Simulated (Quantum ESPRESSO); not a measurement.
# IrPt3 under changes of volume

One of the cells (15.422 Å³/atom); the others are scaled copies at fixed shape and fractional positions:

```
CELL_PARAMETERS angstrom
3.95125 0.00000 0.00000
0.00000 3.95125 0.00000
0.00000 0.00000 3.95125
ATOMIC_POSITIONS crystal
Pt 0.50000 0.50000 0.00000
Pt 0.50000 0.00000 0.50000
Pt 0.00000 0.50000 0.50000
Ir 0.00000 0.00000 0.00000
```

The cell comes from a database or a generator and needn't be the stable form of this composition.

* Program: Quantum ESPRESSO 7.5
* Functional: LDA
* Potentials or basis: GBRV 1.5 LDA
* Cutoff: 612 eV
* Density cutoff: 4898 eV
* k mesh: 7 × 7 × 7
* Occupations: fermi-dirac, width 0.05 eV
* Spin: no spin polarisation

```tsv
volume (Å³/atom)	energy over the lowest point (meV/atom)	pressure (GPa)
14.497	0.00	0.1
14.805	5.52	-6.5
15.114	23.00	-12.4
15.422	50.96	-17.4
15.731	88.03	-21.9
16.039	?	?
16.347	185.20	-29.1
```

Question: What does the run at 16.039 Å³/atom give?

Answer: Energy over the lowest point 133.19 meV/atom; pressure -25.7 GPa.

Worked out: A Birch-Murnaghan fit of order 3 (a polynomial in V^(-2/3)) to the other rows has its minimum at 14.52 Å³/atom with B0 = V·E''(V) = 329 GPa and B' = 5.1. It gives 133.13 meV/atom at 16.039 Å³/atom, against the run's 133.19, and -dE/dV = -25.3 GPa, against -25.7.

Energies are extrapolated to zero smearing.

Timing: 7 timed runs behind this (LDA single point; inputs of 4 atoms) needed 21 to 33 s of wall time each (median 27 s), on 2 MPI ranks of Intel Xeon Platinum 8488C (Sapphire Rapids). Launch command: `OMP_NUM_THREADS=1 mpirun -n 2 pw.x -nk 2 -in pw.in > pw.out`. The hosts were shared with other jobs, which can slow a run.
